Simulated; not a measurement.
# C: a line through a two-coordinate scan

One line of a two-coordinate grid on C (R-3m, No. 166; 10 atoms in the cell): lattice constant a (and b) is varied, at lattice constant c = 30.27 Å.

A COD entry behind a cell of this session may itself be a prediction, so a difference from it is no test against experiment.

Computed with an electronic-structure code (DFT PBE, scalar-relativistic, plane waves, PAW, unless a step's input says otherwise).

16 further runs of the same task are left out: 16 set aside as unsound or not needed.

## Step 1: The system as given

Symmetry: R-3m, No. 166, trigonal system. Conventional cell: a = 2.520 Å, b = 2.520 Å, c = 31.101 Å, α = 90.00°, β = 90.00°, γ = 120.00°. C (site symmetry 3m) is surrounded by 4 C at 1.54 Å. Around C (site symmetry 3m) lie 4 C at 1.54 to 1.55 Å. Around C (site symmetry 3m) lie 4 C at 1.54 to 1.57 Å.

As a file:

```
C
1.0
     1.25978    0.72734   10.36701
    -1.25978    0.72734   10.36701
     0.00000   -1.45467   10.36701
C
10
Direct
  0.02483 0.02483 0.02483
  0.97517 0.97517 0.97517
  0.10868 0.10868 0.10868
  0.89132 0.89132 0.89132
  0.15837 0.15837 0.15837
  0.84163 0.84163 0.84163
  0.37486 0.37486 0.37486
  0.62514 0.62514 0.62514
  0.42532 0.42532 0.42532
  0.57468 0.57468 0.57468
```

It is the result of an earlier relaxation at this level (volume 5.70 Å³/atom; gap on the mesh: 4.49 eV).

## Step 2: The scan

The energy is mapped over the lattice constants a and c of the conventional cell.

First coordinate, lattice constant a (and b): 7 values from 2.444 to 2.595 Å. Second coordinate, lattice constant c: 7 values from 28.61 to 33.59 Å.

Nothing else is relaxed (fractional coordinates fixed). Energies count from the relaxed crystal. Points are written as (first, second).

## Step 3: The run at (2.444 Å, 30.27 Å)

input.yaml reads:

```yaml
crystal:
  lattice:
    - [1.222, 0.7055220289, 10.0905666667]
    - [-1.222, 0.7055220289, 10.0905666667]
    - [0.0, -1.4110440579, 10.0905666667]
  atoms:
    - { symbol: C, position: [0.0248257, 0.0248257, 0.0248257] }
    - { symbol: C, position: [0.9751743, 0.9751743, 0.9751743] }
    - { symbol: C, position: [0.108681065, 0.108681065, 0.108681065] }
    - { symbol: C, position: [0.891318935, 0.891318935, 0.891318935] }
    - { symbol: C, position: [0.1583663742, 0.1583663742, 0.1583663742] }
    - { symbol: C, position: [0.8416336258, 0.8416336258, 0.8416336258] }
    - { symbol: C, position: [0.3748589682, 0.3748589682, 0.3748589682] }
    - { symbol: C, position: [0.6251410318, 0.6251410318, 0.6251410318] }
    - { symbol: C, position: [0.4253192967, 0.4253192967, 0.4253192967] }
    - { symbol: C, position: [0.5746807033, 0.5746807033, 0.5746807033] }
basis:
  ecutwfc: 520.0
kpoints:
  mp_grid: { grid: [12, 12, 12] }
hamiltonian:
  xc: pbe
  pseudopotentials: { kind: paw, paw: { folder: soft_1 } }
scf:
  occupations: { method: gaussian, width: 0.05 }
output:
  forces: true
  stress: true
  eigenvalues: true
```

Run with:

```sh
> dft run input.yaml --threads 2 --pin off --max-ram 4096MiB --backend cpu --events-out ev --progress --plain --runs-dir out
```

What it wrote, shortened:

```text
Warning: RAYON_NUM_THREADS=2 ignored (pool sized by the plan → 2); use --threads N
[...]
Pseudopotentials: kind: paw
Pseudopotential: C, paw, valence charge 4, recommended cutoff 420 eV (normal), <dir>
Functional definition: PBE
[...]
Crystal: 10 atoms, lattice volume = 52.197 Å³
Basis set: ecut = 520 eV, 1411 PW (Γ), FFT grids on a1−a3, a2−a3, a3, exchange–correlation on 40×40×160 points (8 copies of the dense FFT grid, shifted against one another)
Bands: 30, of which v1, the nominal top of the filled ones, is band 20 counted from 1 (19 counted from 0)
Symmetry: 12 space group operations
Space group: R-3m (ITA 166), of the structure as read, at distance tolerance 3.7e-5 Å
k-points: 189 of 1728
[...]
SCF iter   1: F=—  HF=-2510.898462 eV  |F-HF|=—  |Δ(HF+E_count)|=         —  Δρ=1.59e-1  dr2=9.28e0  ethr=3.10e-3  ⟨swp⟩=6.1  Hψ=26501  notcnv=0  defer=29
[...]
SCF iter   7: F=-2507.390637 eV  HF=-2507.390637 eV  |F-HF|=1.88e-8  |Δ(HF+E_count)|=   8.60e-7  Δρ=7.27e-6  dr2=3.04e-8  ethr=2.50e-10  ⟨swp⟩=10.8  Hψ=27508  notcnv=0
[...]
SCF converged after 7 iterations
Free energy (F): -2507.390637 eV
[...]
E sigma→0 (E₀):  -2507.390637 eV
Fermi energy:    17.386324 eV
[...]
--- Forces (eV/Å), atoms counted from 1 ---
  atom   1  C      0.00000000     0.00000000    -0.05319040
  atom   2  C      0.00000000    -0.00000000     0.05319040
  atom   3  C      0.00000000    -0.00000000     0.05563004
  atom   4  C      0.00000000     0.00000000    -0.05563004
  atom   5  C      0.00000000     0.00000000    -0.04198837
  atom   6  C      0.00000000    -0.00000000     0.04198837
  atom   7  C      0.00000000    -0.00000000     0.10383806
  atom   8  C      0.00000000     0.00000000    -0.10383806
[...]
--- Stress (GPa, compression-positive) ---
       46.378796       0.000000       0.000000
        0.000000      46.378796       0.000000
        0.000000       0.000000      41.627112
  P = ⅓ Tr σ = 44.7949 GPa (447.949 kbar)
--- Band table (eV; the first three rows and the last of 189) ---
[...]
```

Run time: 21 s. Hardware: 2 threads of Arm Neoverse N1, shared host; peak memory 0.53 GiB.

On the map this point reads 63 meV/atom.

## Step 4: Point (2.469 Å, 30.27 Å)

input.yaml: that of step 3 with these lines changed.

```diff
@@ -2,5 +2,5 @@
   lattice:
-    - [1.222, 0.7055220289, 10.0905666667]
-    - [-1.222, 0.7055220289, 10.0905666667]
-    - [0.0, -1.4110440579, 10.0905666667]
+    - [1.2346, 0.7127966423, 10.0905666667]
+    - [-1.2346, 0.7127966423, 10.0905666667]
+    - [0.0, -1.4255932847, 10.0905666667]
   atoms:
```

Run with:

```sh
> dft run input.yaml --threads 2 --pin off --max-ram 4096MiB --backend cpu --events-out ev --progress --plain --runs-dir out
```

What it wrote, shortened:

```text
[...]
SCF converged after 7 iterations
Free energy (F): -2507.647159 eV
[...]
E sigma→0 (E₀):  -2507.647159 eV
Fermi energy:    16.921604 eV
[...]
--- Forces (eV/Å), atoms counted from 1 ---
  atom   1  C      0.00000000    -0.00000000     0.01632449
  atom   2  C      0.00000000     0.00000000    -0.01632449
  atom   3  C     -0.00000000     0.00000000    -0.01293047
  atom   4  C      0.00000000    -0.00000000     0.01293047
  atom   5  C      0.00000000    -0.00000000     0.04754779
  atom   6  C      0.00000000     0.00000000    -0.04754779
  atom   7  C      0.00000000    -0.00000000     0.00803880
  atom   8  C      0.00000000     0.00000000    -0.00803880
[...]
--- Stress (GPa, compression-positive) ---
       29.875712      -0.000000       0.000000
       -0.000000      29.875712      -0.000000
        0.000000      -0.000000      39.620579
  P = ⅓ Tr σ = 33.1240 GPa (331.240 kbar)
--- Band table (eV; the first three rows and the last of 189) ---
[...]
```

It took 22 s on 2 threads of Arm Neoverse N1, shared host; peak memory 0.54 GiB.

On the map this point reads 37 meV/atom.

## Step 5: The run at (2.494 Å, 30.27 Å)

input.yaml: that of step 4 with these lines changed.

```diff
@@ -2,5 +2,5 @@
   lattice:
-    - [1.2346, 0.7127966423, 10.0905666667]
-    - [-1.2346, 0.7127966423, 10.0905666667]
-    - [0.0, -1.4255932847, 10.0905666667]
+    - [1.2472, 0.7200712557, 10.0905666667]
+    - [-1.2472, 0.7200712557, 10.0905666667]
+    - [0.0, -1.4401425115, 10.0905666667]
   atoms:
```

Run with:

```sh
> dft run input.yaml --threads 2 --pin off --max-ram 4096MiB --backend cpu --events-out ev --progress --plain --runs-dir out
```

What it wrote, shortened:

```text
Warning: RAYON_NUM_THREADS=2 ignored (pool sized by the plan → 2); use --threads N
[...]
[... 3 set-up lines as earlier in the session ...]
[...]
Crystal: 10 atoms, lattice volume = 54.372 Å³
Basis set: ecut = 520 eV, 1459 PW (Γ), FFT grids on a1−a3, a2−a3, a3, exchange–correlation on 40×40×160 points (8 copies of the dense FFT grid, shifted against one another)
Bands: 30, of which v1, the nominal top of the filled ones, is band 20 counted from 1 (19 counted from 0)
[... 1 set-up line as earlier in the session ...]
Space group: R-3m (ITA 166), of the structure as read, at distance tolerance 3.8e-5 Å
k-points: 189 of 1728
[...]
SCF iter   1: F=—  HF=-2510.940194 eV  |F-HF|=—  |Δ(HF+E_count)|=         —  Δρ=1.49e-1  dr2=8.50e0  ethr=3.10e-3  ⟨swp⟩=6.2  Hψ=26238  notcnv=0  defer=36
[...]
SCF iter   7: F=-2507.798804 eV  HF=-2507.798804 eV  |F-HF|=1.80e-8  |Δ(HF+E_count)|=   7.68e-7  Δρ=7.01e-6  dr2=2.93e-8  ethr=2.50e-10  ⟨swp⟩=11.0  Hψ=27490  notcnv=0
[...]
SCF converged after 7 iterations
Free energy (F): -2507.798804 eV
[...]
E sigma→0 (E₀):  -2507.798804 eV
Fermi energy:    16.464762 eV
[...]
--- Forces (eV/Å), atoms counted from 1 ---
  atom   1  C      0.00000000    -0.00000000     0.06848589
  atom   2  C      0.00000000     0.00000000    -0.06848589
  atom   3  C      0.00000000     0.00000000    -0.06416006
  atom   4  C      0.00000000    -0.00000000     0.06416006
  atom   5  C      0.00000000    -0.00000000     0.12020853
  atom   6  C      0.00000000     0.00000000    -0.12020853
  atom   7  C      0.00000000     0.00000000    -0.07140245
  atom   8  C     -0.00000000    -0.00000000     0.07140245
[...]
--- Stress (GPa, compression-positive) ---
       14.839993       0.000000       0.000000
        0.000000      14.839993      -0.000000
        0.000000      -0.000000      37.774004
  P = ⅓ Tr σ = 22.4847 GPa (224.847 kbar)
--- Band table (eV; the first three rows and the last of 189) ---
[...]
```

Run time: 22 s. Hardware: 2 threads of Arm Neoverse N1, shared host; peak memory 0.55 GiB.

Energy on the map's scale: 22 meV/atom.

## Step 6: Grid point (2.520 Å, 30.27 Å)

input.yaml: that of step 5 with these lines changed.

```diff
@@ -2,5 +2,5 @@
   lattice:
-    - [1.2472, 0.7200712557, 10.0905666667]
-    - [-1.2472, 0.7200712557, 10.0905666667]
-    - [0.0, -1.4401425115, 10.0905666667]
+    - [1.25978453, 0.7273369375, 10.0905666667]
+    - [-1.25978453, 0.7273369375, 10.0905666667]
+    - [0.0, -1.454673875, 10.0905666667]
   atoms:
```

Run with:

```sh
> dft run input.yaml --threads 2 --pin off --max-ram 4096MiB --backend cpu --events-out ev --progress --plain --runs-dir out
```

What it wrote, shortened:

```text
Warning: RAYON_NUM_THREADS=2 ignored (pool sized by the plan → 2); use --threads N
[...]
[... 3 set-up lines as earlier in the session ...]
[...]
Crystal: 10 atoms, lattice volume = 55.475 Å³
Basis set: ecut = 520 eV, 1483 PW (Γ), FFT grids on a1−a3, a2−a3, a3, exchange–correlation on 40×40×160 points (8 copies of the dense FFT grid, shifted against one another)
Bands: 30, of which v1, the nominal top of the filled ones, is band 20 counted from 1 (19 counted from 0)
[... 2 set-up lines as earlier in the session ...]
k-points: 189 of 1728
[...]
SCF iter   1: F=—  HF=-2510.828349 eV  |F-HF|=—  |Δ(HF+E_count)|=         —  Δρ=1.44e-1  dr2=8.14e0  ethr=3.10e-3  ⟨swp⟩=6.2  Hψ=26214  notcnv=0  defer=26
[...]
SCF iter   7: F=-2507.853109 eV  HF=-2507.853109 eV  |F-HF|=1.66e-8  |Δ(HF+E_count)|=   7.37e-7  Δρ=7.08e-6  dr2=2.91e-8  ethr=2.50e-10  ⟨swp⟩=10.8  Hψ=27300  notcnv=0
[...]
SCF converged after 7 iterations
Free energy (F): -2507.853109 eV
[...]
E sigma→0 (E₀):  -2507.853109 eV
Fermi energy:    16.017497 eV
[...]
--- Forces (eV/Å), atoms counted from 1 ---
  atom   1  C     -0.00000000    -0.00000000     0.10465785
  atom   2  C      0.00000000     0.00000000    -0.10465785
  atom   3  C     -0.00000000    -0.00000000    -0.09944834
  atom   4  C      0.00000000     0.00000000     0.09944834
  atom   5  C      0.00000000     0.00000000     0.17732974
  atom   6  C     -0.00000000    -0.00000000    -0.17732974
  atom   7  C      0.00000000     0.00000000    -0.13582905
  atom   8  C     -0.00000000    -0.00000000     0.13582905
[...]
--- Stress (GPa, compression-positive) ---
        1.179754       0.000000       0.000000
        0.000000       1.179754      -0.000000
        0.000000      -0.000000      36.071181
  P = ⅓ Tr σ = 12.8102 GPa (128.102 kbar)
--- Band table (eV; the first three rows and the last of 189) ---
[...]
```

Run time: 22 s. Hardware: 2 threads of Arm Neoverse N1, shared host; peak memory 0.55 GiB.

On the map this point reads 17 meV/atom.

## Step 7: Changed: xc_grid 3, xc rpbe, mixing.algorithm msr1, mixing.beta 0.05, ecutwfc left out

input.yaml: that of step 6 with these lines changed.

```diff
@@ -17,3 +17,3 @@
 basis:
-  ecutwfc: 520.0
+  xc_grid: 3
 kpoints:
@@ -21,3 +21,3 @@
 hamiltonian:
-  xc: pbe
+  xc: rpbe
   pseudopotentials: { kind: paw, paw: { folder: soft_1 } }
@@ -25,5 +25,6 @@
   occupations: { method: gaussian, width: 0.05 }
+  mixing: { algorithm: msr1, beta: 0.05 }
 output:
   forces: true
+  eigenvalues: true
   stress: true
-  eigenvalues: true
```

Run with:

```sh
> dft run input.yaml --threads 2 --pin off --max-ram 4096MiB --backend cpu --events-out ev --progress --plain --runs-dir out
```

What it wrote:

```text
Warning: RAYON_NUM_THREADS=2 ignored (pool sized by the plan → 2); use --threads N
basis.fft_grid_basis auto: the FFT boxes are laid along the combinations [[1, 0, -1], [0, 1, -1], [0, 0, 1]] of the cell's own vectors, 2.520, 2.520 and 10.195 Å long. The dense box has 18×18×72 points. Along the cell's own vectors, as sized, it would have 72×72×72, 16.00 times as many. Of the 12 symmetry operations that the crystal satisfies within crystal.symmetry.tolerance (time reversal apart; of a slab, those that keep its plane) the dense box along the cell's own vectors carries 12, and the one as laid loses 8 of those. basis.fft_grid_basis: typed keeps the cell's own vectors: state it where this run's energies or levels are differenced outside the engine with another run's, or held beside a run that keeps those vectors.
Engine: dft, aarch64-unknown-linux-gnu
[... 2 set-up lines as earlier in the session ...]
Functional definition: RPBE
  parameter kappa = 0.804
  parameter beta = 0.06672455060314922
  exchange = rpbe_x(kappa = kappa, mu = beta*pi^2/3)
  correlation = pbe_c(beta = beta)
Crystal: 10 atoms, lattice volume = 55.475 Å³
Basis set: ecut = 420 eV, 1083 PW (Γ), FFT grids on a1−a3, a2−a3, a3, exchange–correlation on 54×54×216 points (27 copies of the dense FFT grid, shifted against one another)
Bands: 30, of which v1, the nominal top of the filled ones, is band 20 counted from 1 (19 counted from 0)
[... 2 set-up lines as earlier in the session ...]
k-points: 189 of 1728
Non-local potential: C, projectors of the file, l = 0: 2, l = 1: 2, l = 2: 1
PAW form: soft (Blöchl's): semilocal exchange-correlation on the pseudo side does not see the compensation charge
PAW frozen core: C, regenerated for the run's functional, and the local potential with it (the file was generated under x = pbe(κ = 0.804, μ = 0.2195149727645171), c = pbe(β = 0.06672455060314922))
PAW one-centre angular grid: C, 110 points (default); XC on 64 Gauss nodes
Initial density: superposition of atomic densities (chi_scale 0.1, normalization cell)
Initial wavefunctions: pseudopotential atomic-orbital guess
Functional: x = rpbe, c = pbe(β = 0.06672455060314922)
SCF iter   1: F=—  HF=-2522.746583 eV  |F-HF|=—  |Δ(HF+E_count)|=         —  Δρ=1.42e-1  dr2=7.87e0  ethr=3.10e-3  ⟨swp⟩=6.2  Hψ=26160  notcnv=0  defer=40
preconditioner: auto → none  [insulator: Δε(μ)=4.969 eV  Ē_g=17.463 eV  σ=0.050 eV  W_gap=1.00  n_scr=8 (ndim 8)  ℏωp=31.5 eV  f_vac=0.000  D(μ)=0.00/eV (n_scr^D=0)  ε∞_Penn≈4.3]
SCF iter   2: F=—  HF=-2522.388742 eV  |F-HF|=—  |Δ(HF+E_count)|=   3.58e-1  Δρ=1.34e-1  dr2=6.92e0  ethr=3.10e-3  ⟨swp⟩=1.0  Hψ=7182  notcnv=0  defer=53
SCF iter   3: F=—  HF=-2520.169461 eV  |F-HF|=—  |Δ(HF+E_count)|=    2.22e0  Δρ=1.05e-2  dr2=2.25e-2  ethr=3.10e-3  ⟨swp⟩=3.0  Hψ=11158  notcnv=0  defer=28
automatic band count: iteration 3 solves 29 bands in place of 30: the levels show a gap, and the empty bands left out lie too high to hold charge; the band table lists the bands solved (type scf.n_extra_bands for more)
SCF iter   4: F=—  HF=-2520.174206 eV  |F-HF|=—  |Δ(HF+E_count)|=   4.74e-3  Δρ=4.63e-3  dr2=7.46e-3  ethr=5.63e-5  ⟨swp⟩=2.9  Hψ=11361  notcnv=0  defer=562
SCF iter   5: F=—  HF=-2520.177667 eV  |F-HF|=—  |Δ(HF+E_count)|=   3.46e-3  Δρ=2.37e-3  dr2=1.17e-2  ethr=1.86e-5  ⟨swp⟩=2.9  Hψ=10065  notcnv=0  defer=569
SCF iter   6: F=—  HF=-2520.175709 eV  |F-HF|=—  |Δ(HF+E_count)|=   1.96e-3  Δρ=5.05e-4  dr2=3.69e-4  ethr=1.86e-5  ⟨swp⟩=2.5  Hψ=8361  notcnv=0  defer=570
SCF iter   7: F=—  HF=-2520.175659 eV  |F-HF|=—  |Δ(HF+E_count)|=   5.01e-5  Δρ=2.29e-4  dr2=8.46e-6  ethr=9.23e-7  ⟨swp⟩=2.1  Hψ=7151  notcnv=0  defer=569
SCF iter   8: F=—  HF=-2520.175671 eV  |F-HF|=—  |Δ(HF+E_count)|=   1.21e-5  Δρ=6.24e-5  dr2=1.46e-6  ethr=2.12e-8  ⟨swp⟩=2.0  Hψ=8967  notcnv=0  defer=382
automatic band count: iteration 8 solves 28 bands in place of 29: the levels show a gap, and the empty bands left out lie too high to hold charge; the band table lists the bands solved (type scf.n_extra_bands for more)
SCF iter   9: F=-2520.175672 eV  HF=-2520.175672 eV  |F-HF|=1.51e-8  |Δ(HF+E_count)|=   6.96e-7  Δρ=1.28e-5  dr2=6.71e-8  ethr=2.50e-10  ⟨swp⟩=9.0  Hψ=27433  notcnv=0
SCF 1 converged in 9 iterations: F = -2520.175672 eV  dr2 = 6.71e-8
SCF converged after 9 iterations
Free energy (F): -2520.175672 eV
Harris-Foulkes:  -2520.175672 eV  (|F-HF|=1.51e-8)
Internal energy: -2520.175672 eV  (E = F + TS)
E sigma→0 (E₀):  -2520.175672 eV
Fermi energy:    16.140655 eV
--- Per-component energies (eV) ---
  E_band       = 188.651188
  E_kinetic    = 906.464311
  E_local      = -540.070725  (includes V_loc(G=0)·N_el)
  E_nonlocal   = 224.584311
  E_hartree    = 131.800513
  E_xc         = -480.217386
  E_vxc        = -592.754534  (∫ρ·V_xc dr)
  E_paw        = -1011.319365  (= ΣΔE_a)
  E_vpaw       = -73.173931  (= ΣTr[D̂ρ^β])
  E_aug_tail   = 0.000227  (compensation charges beyond the density's cutoff)
  E_ewald      = -1751.269414
  E_core_change = -0.148144  (= ΣΔE_core)
  E_smearing   = -0.000000  (= −TS)
  E_closure    = -0.000000  (closes the sum)
  Σ components = -2520.175672   (vs F -2520.175672, Δ=0.00e0)
--- Forces (eV/Å), atoms counted from 1 ---
  atom   1  C     -0.00000000    -0.00000000     0.11837421
  atom   2  C      0.00000000     0.00000000    -0.11837421
  atom   3  C     -0.00000000    -0.00000000    -0.11267105
  atom   4  C      0.00000000     0.00000000     0.11267105
  atom   5  C      0.00000000     0.00000000     0.18758854
  atom   6  C     -0.00000000    -0.00000000    -0.18758854
  atom   7  C      0.00000000     0.00000000    -0.13755716
  atom   8  C     -0.00000000    -0.00000000     0.13755716
  atom   9  C      0.00000000     0.00000000     0.14002391
  atom  10  C     -0.00000000    -0.00000000    -0.14002391
  max |Σ_I F_I| component: 2.78e-17 eV/Å
--- Stress (GPa, compression-positive) ---
        7.445899       0.000000       0.000000
        0.000000       7.445899      -0.000000
        0.000000      -0.000000      42.461043
  P = ⅓ Tr σ = 19.1176 GPa (191.176 kbar)
--- Band table (eV; the first three rows and the last of 189) ---
  k-point 0: bands = ["-8.0053", "-6.8841", "-6.8186", "-3.5179", "-3.4968", "2.3417", "2.3651", "9.0944", "9.1228", "10.9314", "10.9314", "10.9573", "10.9573", "12.4147", "12.4147", "12.5178", "12.5178", "13.7882", "13.9982", "13.9982", "19.1006", "19.1006", "20.1528", "20.6749", "20.6749", "21.1981", "21.1981", "21.2053"]
  k-point 1: bands = ["-7.8333", "-6.7526", "-6.6098", "-3.4633", "-3.2287", "2.3246", "2.6594", "8.9372", "9.3055", "10.0073", "10.1969", "10.5320", "10.6226", "11.4893", "11.9344", "12.0784", "12.2795", "13.2495", "13.4990", "13.7372", "19.2691", "19.4981", "20.3632", "20.5385", "21.1434", "21.2142", "21.6127", "21.6863"]
  k-point 2: bands = ["-7.3194", "-6.3032", "-6.0428", "-3.0957", "-2.6348", "2.5672", "3.2087", "7.9102", "8.2757", "8.6537", "9.3488", "9.6924", "9.7184", "9.8170", "10.5314", "11.3368", "11.5429", "11.6133", "12.7791", "13.0841", "19.1772", "19.8128", "20.4303", "20.6096", "21.3663", "21.9723", "22.3051", "22.7086"]
  k-point 188: bands = ["-7.7288", "-7.7028", "-5.4600", "-5.3985", "-1.7945", "0.1733", "5.5964", "5.6594", "10.7365", "10.7365", "11.5096", "11.5096", "11.5856", "11.5856", "12.2533", "12.2770", "13.4518", "13.4518", "13.5018", "13.5018", "19.6550", "19.6550", "19.7726", "19.7726", "20.6587", "20.7672", "21.6765", "21.7109"]
```

Wall time 20 s (2 threads of Arm Neoverse N1, shared host); peak memory 0.49 GiB.

```
    run     ending   energy change  pressure (GPa)  gap (eV)  force (eV/Å)  cycles  time
 step 6  converged               -            12.8      4.29          0.18       7  22 s
variant  converged  not comparable            19.1      4.29          0.19       9  20 s
```

Total energies don't compare across a change of functional; the pressure goes from 12.8 to 19.1 GPa. The numerical grids and cutoff changed too.

## Step 8: The run at (2.545 Å, 30.27 Å)

input.yaml: that of step 6 with these lines changed.

```diff
@@ -2,5 +2,5 @@
   lattice:
-    - [1.25978453, 0.7273369375, 10.0905666667]
-    - [-1.25978453, 0.7273369375, 10.0905666667]
-    - [0.0, -1.454673875, 10.0905666667]
+    - [1.2724, 0.7346204825, 10.0905666667]
+    - [-1.2724, 0.7346204825, 10.0905666667]
+    - [0.0, -1.469240965, 10.0905666667]
   atoms:
```

Run with:

```sh
> dft run input.yaml --threads 2 --pin off --max-ram 4096MiB --backend cpu --events-out ev --progress --plain --runs-dir out
```

What it wrote, shortened:

```text
[...]
SCF converged after 7 iterations
Free energy (F): -2507.817229 eV
[...]
E sigma→0 (E₀):  -2507.817229 eV
Fermi energy:    15.577734 eV
[...]
--- Forces (eV/Å), atoms counted from 1 ---
  atom   1  C      0.00000000    -0.00000000     0.12627083
  atom   2  C      0.00000000     0.00000000    -0.12627083
  atom   3  C      0.00000000    -0.00000000    -0.12020259
  atom   4  C      0.00000000     0.00000000     0.12020259
  atom   5  C      0.00000000     0.00000000     0.22038439
  atom   6  C      0.00000000    -0.00000000    -0.22038439
  atom   7  C      0.00000000     0.00000000    -0.18676762
  atom   8  C      0.00000000    -0.00000000     0.18676762
[...]
--- Stress (GPa, compression-positive) ---
      -11.253344       0.000000       0.000000
        0.000000     -11.253344       0.000000
        0.000000       0.000000      34.489298
  P = ⅓ Tr σ = 3.9942 GPa (39.942 kbar)
--- Band table (eV; the first three rows and the last of 189) ---
[...]
```

It took 22 s on 2 threads of Arm Neoverse N1, shared host; peak memory 0.55 GiB.

On the map this point reads 20 meV/atom.

[end of part 1 of 2]
